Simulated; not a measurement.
# AsBr3: Born-Oppenheimer dynamics

What does AsBr3 do in its first 10 fs with a Langevin thermostat, with the temperature set to 1000 K?

Computed with an electronic-structure code, Gaussian basis. Level: PBE/def2-SVP with D3(BJ) dispersion.

### 1 Structure used throughout

The structure was relaxed beforehand with PBE0-D4 in a triple-zeta def2 set.

4 atoms, charge 0, spin multiplicity 1.

Atoms are counted from 1 here; the program's logs count them from 0.

Bond lengths: Br1–As2 2.334 Å, As2–Br3 2.334 Å, As2–Br4 2.334 Å. Angles: Br1–As2–Br3 100.1°, Br1–As2–Br4 100.1°, Br3–As2–Br4 100.1°.

Coordinates:

```xyz
4
AsBr3
Br    0.7790    0.5064    1.8659
As   -0.7643   -0.1425    0.2395
Br    0.4047   -1.8988   -0.7588
Br   -0.4195    1.5348   -1.3466
```

### 2 Dynamics

Input file in.yaml:

```yaml
crystal:
  periodic: [false, false, false]
  atoms:
    - {symbol: Br, position_ang: [0.779048, 0.506430, 1.865853]}
    - {symbol: As, position_ang: [-0.764285, -0.142467, 0.239512]}
    - {symbol: Br, position_ang: [0.404738, -1.898771, -0.758780]}
    - {symbol: Br, position_ang: [-0.419491, 1.534799, -1.346586]}
basis:
  gaussian: {orbitals: def2-SVP}
hamiltonian: {xc: {name: PBE}, dispersion: d3bj}
md: {timestep: 0.5 fs, n_steps: 20, ensemble: nvt_langevin, temperature: 1000, initial_velocities: maxwell_boltzmann, friction: 0.01, seed: 128}
```

Launch:

```sh
dft run in.yaml --threads 4 --pin off --events-out ev --progress --plain --max-ram 10444MiB
```

Log:

```text
Functional definition: PBE
  name "PBE"
  cite "Perdew, Burke & Ernzerhof, Phys. Rev. Lett. 77, 3865 (1996) doi:10.1103/PhysRevLett.77.3865"
  parent pbe
  parameter kappa = 0.804
  parameter beta = 0.06672455060314922
  exchange = pbe_x(kappa = kappa, mu = beta*pi^2/3)
  correlation = pbe_c(beta = beta)
1398 factors; their error is unknown
mean field evaluation 1: about -270908.7254 eV, gradient 2.2e1 eV
mean field evaluation 2: about -270905.0705 eV, gradient 4.3e1 eV
mean field evaluation 4: about -270909.6537 eV, gradient 1.3e0 eV
mean field evaluation 8: about -270909.4670 eV, gradient 1.0e-1 eV
mean field evaluation 16: about -270909.4670 eV, gradient 4.8e-5 eV
mean field -270909.46704296 eV, -9955.7392847968 hartree, gradient 4.8e-5 eV, S^2 0.000000; 0 other end points of the search recorded, 0 dependent functions left out
the calculation of the forces begins
reference -270909.46707377 eV, -9955.7392859290 hartree; 69, 69 occupied and 59, 59 virtual orbitals, 1398 factors
md step     0: t =     0.00 fs  T =   750.0 K  F+E_penalty+E_count = -270909.65325946 eV  E_kin = 0.387780 eV  (26 SCF iters)
these checks for a lower state are left out or cut short: starts, cluster_reference, orbital_swaps, neighbouring_geometries, increment
1398 factors; their error is unknown
mean field -270909.46567903 eV, -9955.7392346731 hartree, gradient 3.2e-5 eV, S^2 0.000000; 0 other end points of the search recorded, 0 dependent functions left out
the calculation of the forces begins
reference -270909.46570984 eV, -9955.7392358054 hartree; 69, 69 occupied and 59, 59 virtual orbitals, 1398 factors
md step     1: t =     0.50 fs  T =   737.8 K  F+E_penalty+E_count = -270909.65193869 eV  E_kin = 0.381481 eV  (26 SCF iters)
these checks for a lower state are left out or cut short: starts, cluster_reference, orbital_swaps, neighbouring_geometries, increment
1398 factors; their error is unknown
mean field -270909.46377040 eV, -9955.7391645324 hartree, gradient 3.2e-5 eV, S^2 0.000000; 0 other end points of the search recorded, 0 dependent functions left out
the calculation of the forces begins
reference -270909.46380121 eV, -9955.7391656646 hartree; 69, 69 occupied and 59, 59 virtual orbitals, 1398 factors
md step     2: t =     1.00 fs  T =   768.4 K  F+E_penalty+E_count = -270909.65007699 eV  E_kin = 0.397273 eV  (26 SCF iters)
these checks for a lower state are left out or cut short: starts, cluster_reference, orbital_swaps, neighbouring_geometries, increment
1398 factors; their error is unknown
mean field evaluation 32: about -270909.4617 eV, gradient 3.3e-5 eV
mean field -270909.46169933 eV, -9955.7390884220 hartree, gradient 3.3e-5 eV, S^2 0.000000; 0 other end points of the search recorded, 0 dependent functions left out
the calculation of the forces begins
reference -270909.46173014 eV, -9955.7390895541 hartree; 69, 69 occupied and 59, 59 virtual orbitals, 1398 factors
md step     3: t =     1.50 fs  T =   708.2 K  F+E_penalty+E_count = -270909.64804582 eV  E_kin = 0.366180 eV  (26 SCF iters)
these checks for a lower state are left out or cut short: starts, cluster_reference, orbital_swaps, neighbouring_geometries, increment
1398 factors; their error is unknown
mean field -270909.45967837 eV, -9955.7390141529 hartree, gradient 3.4e-5 eV, S^2 0.000000; 0 other end points of the search recorded, 0 dependent functions left out
the calculation of the forces begins
reference -270909.45970917 eV, -9955.7390152850 hartree; 69, 69 occupied and 59, 59 virtual orbitals, 1398 factors
md step     4: t =     2.00 fs  T =   775.9 K  F+E_penalty+E_count = -270909.64605136 eV  E_kin = 0.401161 eV  (26 SCF iters)
these checks for a lower state are left out or cut short: starts, cluster_reference, orbital_swaps, neighbouring_geometries, increment
1398 factors; their error is unknown
mean field -270909.45738475 eV, -9955.7389298641 hartree, gradient 3.6e-5 eV, S^2 0.000000; 0 other end points of the search recorded, 0 dependent functions left out
the calculation of the forces begins
reference -270909.45741556 eV, -9955.7389309964 hartree; 69, 69 occupied and 59, 59 virtual orbitals, 1398 factors
md step     5: t =     2.50 fs  T =   805.6 K  F+E_penalty+E_count = -270909.64377861 eV  E_kin = 0.416543 eV  (26 SCF iters)
these checks for a lower state are left out or cut short: starts, cluster_reference, orbital_swaps, neighbouring_geometries, increment
1398 factors; their error is unknown
mean field -270909.45489367 eV, -9955.7388383187 hartree, gradient 3.7e-5 eV, S^2 0.000000; 0 other end points of the search recorded, 0 dependent functions left out
the calculation of the forces begins
reference -270909.45492449 eV, -9955.7388394511 hartree; 69, 69 occupied and 59, 59 virtual orbitals, 1398 factors
md step     6: t =     3.00 fs  T =   797.1 K  F+E_penalty+E_count = -270909.64130403 eV  E_kin = 0.412149 eV  (26 SCF iters)
these checks for a lower state are left out or cut short: starts, cluster_reference, orbital_swaps, neighbouring_geometries, increment
1398 factors; their error is unknown
mean field -270909.45214487 eV, -9955.7387373020 hartree, gradient 3.8e-5 eV, S^2 0.000000; 0 other end points of the search recorded, 0 dependent functions left out
the calculation of the forces begins
reference -270909.45217568 eV, -9955.7387384344 hartree; 69, 69 occupied and 59, 59 virtual orbitals, 1398 factors
md step     7: t =     3.50 fs  T =   779.4 K  F+E_penalty+E_count = -270909.63857053 eV  E_kin = 0.402963 eV  (26 SCF iters)
these checks for a lower state are left out or cut short: starts, cluster_reference, orbital_swaps, neighbouring_geometries, increment
1398 factors; their error is unknown
mean field -270909.44901497 eV, -9955.7386222805 hartree, gradient 2.8e-5 eV, S^2 0.000000; 0 other end points of the search recorded, 0 dependent functions left out
the calculation of the forces begins
reference -270909.44904579 eV, -9955.7386234130 hartree; 69, 69 occupied and 59, 59 virtual orbitals, 1398 factors
md step     8: t =     4.00 fs  T =   777.1 K  F+E_penalty+E_count = -270909.63545982 eV  E_kin = 0.401768 eV  (26 SCF iters)
these checks for a lower state are left out or cut short: starts, cluster_reference, orbital_swaps, neighbouring_geometries, increment
1398 factors; their error is unknown
mean field -270909.44561949 eV, -9955.7384974986 hartree, gradient 2.8e-5 eV, S^2 0.000000; 0 other end points of the search recorded, 0 dependent functions left out
the calculation of the forces begins
reference -270909.44565030 eV, -9955.7384986312 hartree; 69, 69 occupied and 59, 59 virtual orbitals, 1398 factors
md step     9: t =     4.50 fs  T =   729.0 K  F+E_penalty+E_count = -270909.63208659 eV  E_kin = 0.376901 eV  (26 SCF iters)
these checks for a lower state are left out or cut short: starts, cluster_reference, orbital_swaps, neighbouring_geometries, increment
1398 factors; their error is unknown
mean field evaluation 64: about -270909.6325 eV, gradient 2.6e-4 eV
mean field -270909.44219764 eV, -9955.7383717482 hartree, gradient 2.8e-5 eV, S^2 0.000000; 0 other end points of the search recorded, 0 dependent functions left out
the calculation of the forces begins
reference -270909.44222846 eV, -9955.7383728808 hartree; 69, 69 occupied and 59, 59 virtual orbitals, 1398 factors
md step    10: t =     5.00 fs  T =   741.2 K  F+E_penalty+E_count = -270909.62868461 eV  E_kin = 0.383244 eV  (27 SCF iters)
these checks for a lower state are left out or cut short: starts, cluster_reference, orbital_swaps, neighbouring_geometries, increment
1398 factors; their error is unknown
mean field -270909.43906244 eV, -9955.7382565317 hartree, gradient 2.8e-5 eV, S^2 0.000000; 0 other end points of the search recorded, 0 dependent functions left out
the calculation of the forces begins
reference -270909.43909327 eV, -9955.7382576644 hartree; 69, 69 occupied and 59, 59 virtual orbitals, 1398 factors
md step    11: t =     5.50 fs  T =   675.0 K  F+E_penalty+E_count = -270909.62556039 eV  E_kin = 0.349017 eV  (27 SCF iters)
these checks for a lower state are left out or cut short: starts, cluster_reference, orbital_swaps, neighbouring_geometries, increment
1398 factors; their error is unknown
mean field -270909.43613186 eV, -9955.7381488348 hartree, gradient 2.8e-5 eV, S^2 0.000000; 0 other end points of the search recorded, 0 dependent functions left out
the calculation of the forces begins
reference -270909.43616269 eV, -9955.7381499677 hartree; 69, 69 occupied and 59, 59 virtual orbitals, 1398 factors
md step    12: t =     6.00 fs  T =   639.5 K  F+E_penalty+E_count = -270909.62263221 eV  E_kin = 0.330632 eV  (27 SCF iters)
these checks for a lower state are left out or cut short: starts, cluster_reference, orbital_swaps, neighbouring_geometries, increment
1398 factors; their error is unknown
mean field -270909.43336414 eV, -9955.7380471228 hartree, gradient 2.8e-5 eV, S^2 0.000000; 0 other end points of the search recorded, 0 dependent functions left out
the calculation of the forces begins
reference -270909.43339497 eV, -9955.7380482558 hartree; 69, 69 occupied and 59, 59 virtual orbitals, 1398 factors
md step    13: t =     6.50 fs  T =   606.1 K  F+E_penalty+E_count = -270909.61985616 eV  E_kin = 0.313371 eV  (27 SCF iters)
these checks for a lower state are left out or cut short: starts, cluster_reference, orbital_swaps, neighbouring_geometries, increment
1398 factors; their error is unknown
mean field -270909.43083020 eV, -9955.7379540022 hartree, gradient 2.8e-5 eV, S^2 0.000000; 0 other end points of the search recorded, 0 dependent functions left out
the calculation of the forces begins
reference -270909.43086103 eV, -9955.7379551355 hartree; 69, 69 occupied and 59, 59 virtual orbitals, 1398 factors
md step    14: t =     7.00 fs  T =   494.4 K  F+E_penalty+E_count = -270909.61730424 eV  E_kin = 0.255639 eV  (27 SCF iters)
these checks for a lower state are left out or cut short: starts, cluster_reference, orbital_swaps, neighbouring_geometries, increment
1398 factors; their error is unknown
mean field -270909.42835644 eV, -9955.7378630934 hartree, gradient 2.8e-5 eV, S^2 0.000000; 0 other end points of the search recorded, 0 dependent functions left out
the calculation of the forces begins
reference -270909.42838729 eV, -9955.7378642269 hartree; 69, 69 occupied and 59, 59 virtual orbitals, 1398 factors
md step    15: t =     7.50 fs  T =   496.6 K  F+E_penalty+E_count = -270909.61480553 eV  E_kin = 0.256739 eV  (27 SCF iters)
these checks for a lower state are left out or cut short: starts, cluster_reference, orbital_swaps, neighbouring_geometries, increment
1398 factors; their error is unknown
mean field evaluation 96: about -270909.4259 eV, gradient 1.1e-5 eV
mean field -270909.42590329 eV, -9955.7377729417 hartree, gradient 2.8e-5 eV, S^2 0.000000; 0 other end points of the search recorded, 0 dependent functions left out
the calculation of the forces begins
reference -270909.42593414 eV, -9955.7377740754 hartree; 69, 69 occupied and 59, 59 virtual orbitals, 1398 factors
md step    16: t =     8.00 fs  T =   483.7 K  F+E_penalty+E_count = -270909.61231668 eV  E_kin = 0.250099 eV  (27 SCF iters)
these checks for a lower state are left out or cut short: starts, cluster_reference, orbital_swaps, neighbouring_geometries, increment
1398 factors; their error is unknown
mean field -270909.42349986 eV, -9955.7376846175 hartree, gradient 2.8e-5 eV, S^2 0.000000; 0 other end points of the search recorded, 0 dependent functions left out
the calculation of the forces begins
reference -270909.42353072 eV, -9955.7376857516 hartree; 69, 69 occupied and 59, 59 virtual orbitals, 1398 factors
md step    17: t =     8.50 fs  T =   426.6 K  F+E_penalty+E_count = -270909.60987364 eV  E_kin = 0.220565 eV  (26 SCF iters)
these checks for a lower state are left out or cut short: starts, cluster_reference, orbital_swaps, neighbouring_geometries, increment
1398 factors; their error is unknown
mean field -270909.42090042 eV, -9955.7375890898 hartree, gradient 2.8e-5 eV, S^2 0.000000; 0 other end points of the search recorded, 0 dependent functions left out
the calculation of the forces begins
reference -270909.42093129 eV, -9955.7375902241 hartree; 69, 69 occupied and 59, 59 virtual orbitals, 1398 factors
md step    18: t =     9.00 fs  T =   416.8 K  F+E_penalty+E_count = -270909.60723687 eV  E_kin = 0.215523 eV  (27 SCF iters)
these checks for a lower state are left out or cut short: starts, cluster_reference, orbital_swaps, neighbouring_geometries, increment
1398 factors; their error is unknown
mean field -270909.41843293 eV, -9955.7374984112 hartree, gradient 2.8e-5 eV, S^2 0.000000; 0 other end points of the search recorded, 0 dependent functions left out
the calculation of the forces begins
reference -270909.41846381 eV, -9955.7374995458 hartree; 69, 69 occupied and 59, 59 virtual orbitals, 1398 factors
1398 factors; their error is unknown
mean field evaluation 128: about -270909.4184 eV, gradient 1.4e-4 eV
mean field -270909.41843293 eV, -9955.7374984112 hartree, gradient 2.8e-5 eV, S^2 0.000000; 1 other end points of the search recorded, 0 dependent functions left out
the calculation of the forces begins
reference -270909.41846381 eV, -9955.7374995458 hartree; 69, 69 occupied and 59, 59 virtual orbitals, 1398 factors
md step    19: t =     9.50 fs  T =   359.0 K  F+E_penalty+E_count = -270909.60472956 eV  E_kin = 0.185627 eV  (27 SCF iters)
these checks for a lower state are left out or cut short: starts, cluster_reference, orbital_swaps, neighbouring_geometries, increment
1398 factors; their error is unknown
mean field -270909.41644584 eV, -9955.7374253868 hartree, gradient 1.8e-5 eV, S^2 0.000000; 0 other end points of the search recorded, 0 dependent functions left out
the calculation of the forces begins
reference -270909.41647672 eV, -9955.7374265217 hartree; 69, 69 occupied and 59, 59 virtual orbitals, 1398 factors
1398 factors; their error is unknown
mean field -270909.41644584 eV, -9955.7374253868 hartree, gradient 1.8e-5 eV, S^2 0.000000; 1 other end points of the search recorded, 0 dependent functions left out
the calculation of the forces begins
reference -270909.41647672 eV, -9955.7374265217 hartree; 69, 69 occupied and 59, 59 virtual orbitals, 1398 factors
md step    20: t =    10.00 fs  T =   358.2 K  F+E_penalty+E_count = -270909.60269606 eV  E_kin = 0.185210 eV  (27 SCF iters)
Total energy: -270909.60272694 eV, -9955.7442710911 hartree
Atom 0 at     0.768827     0.484076     1.869109 Å, force     0.783389     0.381701     0.854553 eV/Å
Atom 1 at    -0.764618    -0.083248     0.284773 Å, force    -0.665593    -0.900175    -0.659695 eV/Å
Atom 2 at     0.410584    -1.895855    -0.770520 Å, force    -0.157809     0.033719     0.119897 eV/Å
Atom 3 at    -0.415132     1.513133    -1.374098 Å, force     0.040013     0.484755    -0.314755 eV/Å
Dipole moment:    -0.206453     0.061532     0.159422 e Å
```

It took 46 s on 4 threads of Arm Neoverse N1, shared host.

### 3 The trajectory

Step by step, with energies from the first frame:

```tsv
time (fs)	T (K)	potential (meV)	As2–Br3 (Å)
0.0	750	0.0	2.334
0.5	738	1.3	2.337
1.0	768	3.2	2.340
1.5	708	5.2	2.343
2.0	776	7.2	2.346
2.5	806	9.5	2.350
3.0	797	12.0	2.353
3.5	779	14.7	2.357
4.0	777	17.8	2.361
4.5	729	21.2	2.364
5.0	741	24.6	2.367
5.5	675	27.7	2.370
6.0	639	30.6	2.374
6.5	606	33.4	2.377
7.0	494	36.0	2.381
7.5	497	38.5	2.385
8.0	484	40.9	2.389
8.5	427	43.4	2.393
9.0	417	46.0	2.397
9.5	359	48.5	2.401
10.0	358	50.6	2.404
```

Positions (Å) and forces (eV/Å) at 10.0 fs:

```xyz
4

Br    0.769    0.484    1.869    0.783    0.382    0.855
As   -0.765   -0.083    0.285   -0.666   -0.900   -0.660
Br    0.411   -1.896   -0.771   -0.158    0.034    0.120
Br   -0.415    1.513   -1.374    0.040    0.485   -0.315
```

### 4 Results

| quantity | value |
| --- | --- |
| length | 20 steps of 0.5 fs |
| temperature, first and last frame | 750, 358 K |
| temperature, second half | mean 518 K, from 358 to 741 K |
| swing of the potential | 51 meV |
| range of As2–Br3 | 2.334 to 2.404 Å |

What this shows: The first value differs from the one set because the log counts other degrees of freedom than the draw of velocities did. As2–Br3 swings most, by 0.07 Å; no bond breaks. A run of 10 fs gives no averages.
